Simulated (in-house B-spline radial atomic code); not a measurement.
# Bk²³⁺: ionisation energy by several methods

How far do functionals differ on the ionisation energy of Bk²³⁺? Each run solves Bk²³⁺ and then the next ion ([Xe] 4f14 5d5).

The numbers are computed with in-house B-spline radial atomic code version 1 (Dirac-Coulomb, several functionals; spherical all-electron atom at the radial basis limit), except any that are marked as measured or tabulated.

### Step 1. The atom as given

- element: berkelium (Z = 97)
- charge: +23
- electrons: 74
- configuration: [Xe] 4f14 5d6
- nucleus: Fermi, rms radius 5.815 fm

The outer shells:

[Xe] 4f14 5d6
```
[Xe] core
4f [↑↓][↑↓][↑↓][↑↓][↑↓][↑↓][↑↓]
5d [↑↓][↑ ][↑ ][↑ ][↑ ]
```

The boxes only draw the filling; these runs are spin-restricted and spherical.

### Step 2. relativistic LDA

Settings of the run:

```ini
Z = 97
electrons = 74.0
configuration = [Xe] 4f14 5d6
hamiltonian = dirac
method = lda_x_rel,vwn
spin_polarised = False
nucleus = fermi
rms_radius = 5.815319278795736
mass_number = 247
atomic_mass = 247.070305889
speed_of_light = 137.035999084
```

Main fields of the result record, rounded:

```text
{
  "status": "converged",
  "scf [iteration, energy, orbital gradient]": [
    [1, -31804.4235403, 3.71],
    [2, -31881.5587843, 2.28],
    [3, -31908.1055823, 0.508],
    [4, -31909.7535556, 0.128],
    [5, -31909.8285979, 0.064],
    [6, -31909.8544181, 0.00957],
    [7, -31909.8549387, 5.33e-05],
    [8, -31909.8549387, 2.42e-06],
    [9, -31909.8549387, 9.81e-08]
  ],
  "energy [hartree]": {"total": -31909.8549387, "kinetic": 40069.70772, "nuclear": -81840.2670564, "coulomb": 10267.7418842, "xc": -407.037486492},
  "qed [hartree]": {"self_energy": 42.38036, "uehling": -11.47968, "wichmann_kroll": 0.6479522},
  "recoil [hartree]": 0.03936065,
  "orbitals [hartree, bohr; first row names the columns]": [
    ["name", "occ", "eps", "<r>", "<r^2>", "<1/r>", "r_max", "density_at_nucleus", "small_component", "self_energy", "hyperfine_A/g_I (MHz)"],
    ["1s1/2", 2.0, -4821.135, 0.012674, 0.0002273, 134.2, 0.0074099, 3177300.0, 0.14298, 15.847, 577030000.0],
    ["2s1/2", 2.0, -936.37482, 0.052293, 0.0033143, 34.364, 0.044959, 570710.0, 0.034104, 2.7325, 95428000.0],
    ["2p1/2", 2.0, -906.66786, 0.042002, 0.002253, 34.354, 0.031572, 73194.0, 0.034309, 0.46193, 32628000.0],
    ["2p3/2", 4.0, -726.11954, 0.052868, 0.0034084, 24.155, 0.041127, "-", 0.028394, 0.36107, 1896900.0],
    ["3s1/2", 2.0, -255.61097, 0.13631, 0.021433, 12.448, 0.12712, 137800.0, 0.011824, 0.65306, 22742000.0],
    ["3p1/2", 2.0, -241.80267, 0.12753, 0.01911, 12.368, 0.11716, 19961.0, 0.011804, 0.13593, 8034500.0],
    ["3p3/2", 4.0, -199.51878, 0.14696, 0.025127, 9.6551, 0.136, "-", 0.010051, 0.10356, 465970.0],
    ["3d3/2", 4.0, -177.64994, 0.1262, 0.018689, 9.5671, 0.10398, "-", 0.00996, 0.00057629, 248310.0],
    ["3d5/2", 6.0, -169.27674, 0.13186, 0.020275, 9.0482, 0.10892, "-", 0.0095357, 0.01852, 91491.0],
    ["4s1/2", 2.0, -81.631273, 0.2939, 0.097677, 5.3674, 0.28149, 38680.0, 0.0044152, 0.18213, 6362400.0],
    ["4p1/2", 2.0, -75.244734, 0.29092, 0.096496, 5.2641, 0.2766, 5618.4, 0.004322, 0.03682, 2210400.0],
    ["4p3/2", 4.0, -63.814721, 0.32813, 0.12227, 4.3293, 0.31238, "-", 0.003644, 0.027779, 126800.0],
    ["4d3/2", 4.0, -53.647607, 0.3218, 0.11922, 4.1643, 0.29869, "-", 0.0034428, 0.00074041, 62964.0],
    ["4d5/2", 6.0, -51.56022, 0.33254, 0.12706, 3.9816, 0.30872, "-", 0.0032845, 0.0050809, 23053.0],
    ["5s1/2", 2.0, -32.882893, 0.58436, 0.38097, 2.5122, 0.56822, 11250.0, 0.0016145, 0.052878, 1848800.0],
    ["5p1/2", 2.0, -30.196678, 0.5983, 0.40076, 2.4192, 0.57869, 1585.4, 0.0015321, 0.010291, 619950.0],
    ["5p3/2", 4.0, -26.961273, 0.66195, 0.48962, 2.0886, 0.64374, "-", 0.0013208, 0.007984, 36569.0],
    ["4f5/2", 6.0, -38.126033, 0.31499, 0.11521, 3.7485, 0.2579, "-", 0.0029591, -0.0010257, 12020.0],
    ["4f7/2", 8.0, -37.548484, 0.32007, 0.11879, 3.6803, 0.26219, "-", 0.0028944, 0.00084234, 6346.7],
    ["5d3/2", 2.4, -22.838604, 0.69804, 0.54793, 1.934, 0.67165, "-", 0.001171, 0.00023561, 16756.0],
    ["5d5/2", 3.6, -22.282086, 0.71566, 0.57554, 1.8725, 0.69, "-", 0.0011286, 0.0013957, 6206.8]
  ],
  "sum_r [bohr^k]": {"-1": 843.9358, "1": 22.31678, "2": 11.07038},
  "density_at_nucleus [bohr^-3]": 8072267.0,
  "radius_at_0.001 [bohr]": 1.649,
  "radius_enclosing [bohr]": {"0.5": 0.2445, "0.9": 0.656, "0.99": 1.025},
  "slater [hartree]": {
    "F0(5p1/2,5p1/2)": 1.4977,
    "F0(5p1/2,5p3/2)": 1.4173,
    "G2(5p1/2,5p3/2)": 0.7111,
    "F0(5p1/2,5d3/2)": 1.374,
    "G1(5p1/2,5d3/2)": 0.85653,
    "F0(5p1/2,5d5/2)": 1.3524,
    "G3(5p1/2,5d5/2)": 0.51567,
    "F0(5p3/2,5p3/2)": 1.3533,
    "F2(5p3/2,5p3/2)": 0.72907,
    "F0(5p3/2,5d3/2)": 1.3165,
    "F2(5p3/2,5d3/2)": 0.70134,
    "G1(5p3/2,5d3/2)": 0.89035,
    "G3(5p3/2,5d3/2)": 0.56888,
    "F0(5p3/2,5d5/2)": 1.2986,
    "F2(5p3/2,5d5/2)": 0.6894,
    "G1(5p3/2,5d5/2)": 0.87204,
    "G3(5p3/2,5d5/2)": 0.55627,
    "F0(5d3/2,5d3/2)": 1.2836,
    "F2(5d3/2,5d3/2)": 0.68158,
    "F0(5d3/2,5d5/2)": 1.2673,
    "F2(5d3/2,5d5/2)": 0.67268,
    "G2(5d3/2,5d5/2)": 0.66997,
    "G4(5d3/2,5d5/2)": 0.46319,
    "F0(5d5/2,5d5/2)": 1.2519,
    "F2(5d5/2,5d5/2)": 0.6656,
    "F4(5d5/2,5d5/2)": 0.46008
  },
  "ionisation_energy [hartree]": 23.090597
}
```

It took 1.3 s on 1 thread, shared host.

The run also solves the next ion with the same method; the record keeps the difference, ionisation_energy. radius_at_0.001 is where the density falls to 0.001 electrons per bohr³.

Radial density 4πr²n(r) and radial functions P(r) = rR(r):

| r (bohr) | 4πr²n | 5p3/2 | 5d5/2 |
| --- | --- | --- | --- |
| 0.00125 | 39.62 | 0.0061 | 0.0000 |
| 0.00186 | 62.01 | 0.0124 | 0.0001 |
| 0.00278 | 91.84 | 0.0251 | 0.0004 |
| 0.00415 | 124.5 | 0.0496 | 0.0013 |
| 0.00619 | 149.2 | 0.0944 | 0.0038 |
| 0.00924 | 153.0 | 0.1708 | 0.0112 |
| 0.0138 | 138.5 | 0.2842 | 0.0312 |
| 0.0206 | 140.3 | 0.4117 | 0.0809 |
| 0.0307 | 176.9 | 0.4639 | 0.1886 |
| 0.0458 | 183.8 | 0.2796 | 0.3748 |
| 0.0683 | 154.1 | -0.2158 | 0.5725 |
| 0.102 | 184.0 | -0.6348 | 0.5218 |
| 0.152 | 144.1 | -0.2032 | -0.0626 |
| 0.227 | 126.5 | 0.7889 | -0.7855 |
| 0.339 | 110.1 | 0.4629 | -0.4561 |
| 0.505 | 45.94 | -1.1090 | 0.8933 |
| 0.754 | 25.53 | -1.3580 | 1.3775 |
| 1.13 | 2.801 | -0.4128 | 0.5743 |
| 1.68 | 0.02555 | -0.0291 | 0.0634 |
| 2.50 | 6.372e-06 | -0.0003 | 0.0011 |

Clear maxima of the radial density (full grid of the record): 0.0076, 0.037, 0.10, 0.28 bohr.

X-ray form factor of the spherical density:

| sinθ/λ (1/Å) | f (electrons) |
| --- | --- |
| 0 | 74.000 |
| 0.1 | 73.193 |
| 0.2 | 70.876 |
| 0.3 | 67.336 |
| 0.4 | 62.973 |
| 0.6 | 53.434 |
| 0.8 | 44.789 |
| 1 | 37.927 |
| 1.4 | 28.286 |
| 1.8 | 21.672 |
| 2.5 | 15.237 |
| 4 | 9.688 |
| 6 | 5.555 |

### Step 3. PBEsol, a GGA

Settings: those of step 2 with these lines changed.

```diff
@@ -4,3 +4,3 @@
 hamiltonian = dirac
-method = lda_x_rel,vwn
+method = pbesol
 spin_polarised = False
```

Result record:

```text
{
  "status": "converged",
  "iterations": 8,
  "energy [hartree]": {"total": -32000.5621612, "kinetic": 40389.9101129, "nuclear": -82180.0689382, "coulomb": 10288.3342536, "xc": -498.737589496},
  "breit [hartree]": {"gaunt": 51.02436, "retardation": -5.343097, "frequency_dependence": -1.288398},
  "qed [hartree]": {"self_energy": 42.85788, "uehling": -11.63637, "wichmann_kroll": 0.655686},
  "recoil [hartree]": 0.03935052,
  "total_with_corrections [hartree]": -31924.2527519,
  "orbitals [hartree, bohr; first row names the columns]": [
    ["name", "occ", "eps", "<r>"],
    ["1s1/2", 2.0, -4858.8962, 0.012608],
    ["2s1/2", 2.0, -942.82405, 0.052039],
    ["2p1/2", 2.0, -912.802, 0.041772],
    ["2p3/2", 4.0, -729.28245, 0.052705],
    ["3s1/2", 2.0, -257.06467, 0.13576],
    ["3p1/2", 2.0, -243.09453, 0.12703],
    ["3p3/2", 4.0, -200.18169, 0.14658],
    ["3d3/2", 4.0, -178.007, 0.12597],
    ["3d5/2", 6.0, -169.56728, 0.13165],
    ["4s1/2", 2.0, -82.019216, 0.29289],
    ["4p1/2", 2.0, -75.563013, 0.29],
    ["4p3/2", 4.0, -63.981829, 0.32734],
    ["4d3/2", 4.0, -53.708786, 0.32134],
    ["4d5/2", 6.0, -51.607334, 0.3321],
    ["5s1/2", 2.0, -32.968906, 0.58307],
    ["5p1/2", 2.0, -30.26034, 0.59714],
    ["5p3/2", 4.0, -26.99849, 0.66088],
    ["4f5/2", 6.0, -38.100173, 0.31489],
    ["4f7/2", 8.0, -37.52142, 0.31998],
    ["5d3/2", 2.4, -22.842276, 0.69741],
    ["5d5/2", 3.6, -22.283993, 0.71498]
  ],
  "sum_r [bohr^k]": {"-1": 847.4428, "1": 22.28323, "2": 11.03857},
  "ionisation_energy [hartree]": 23.092849,
  "ionisation_energy_with_corrections [hartree]": 23.0818782
}
```

Run time: 1.3 s. Hardware: 1 thread, shared host.

### Step 4. All methods side by side

| method | rung | total energy (hartree) | ΔSCF (eV) | −ε highest (eV) | ΔSCF less tabulated (eV) |
| --- | --- | --- | --- | --- | --- |
| relativistic LDA | LDA | -31909.8549 | 628.33 | 606.33 (5d5/2) | +7.33 |
| PBEsol | GGA | -32000.5622 | 628.39 | 606.38 (5d5/2) | +7.39 |

The tabulated ionisation energy is 621 ± 4 eV (tabulated theoretical; NIST Atomic Spectra Database). relativistic LDA comes nearest (+7.33 eV) and PBEsol is farthest (+7.39 eV, 1.2 %). All methods miss on the same side by much the same amount, which points to something that they share. Open shells are averaged (over orientations, and over spins where the run is restricted), while tables refer to the lowest levels. For the semilocal functionals minus the highest level recovers only 96 % of their own ΔSCF value, a mark of self-interaction.

Members of this set that are not shown: 2 used exact exchange with fractional occupations of an open shell, which is unsound here.

Cost against accuracy (CPU time on one thread of a shared host; * marks runs that also wrote radial tables):

| method | CPU time | miss (eV) |
| --- | --- | --- |
| PBEsol | 1.3 s | +7.39 |
| relativistic LDA* | 1.3 s | +7.33 |
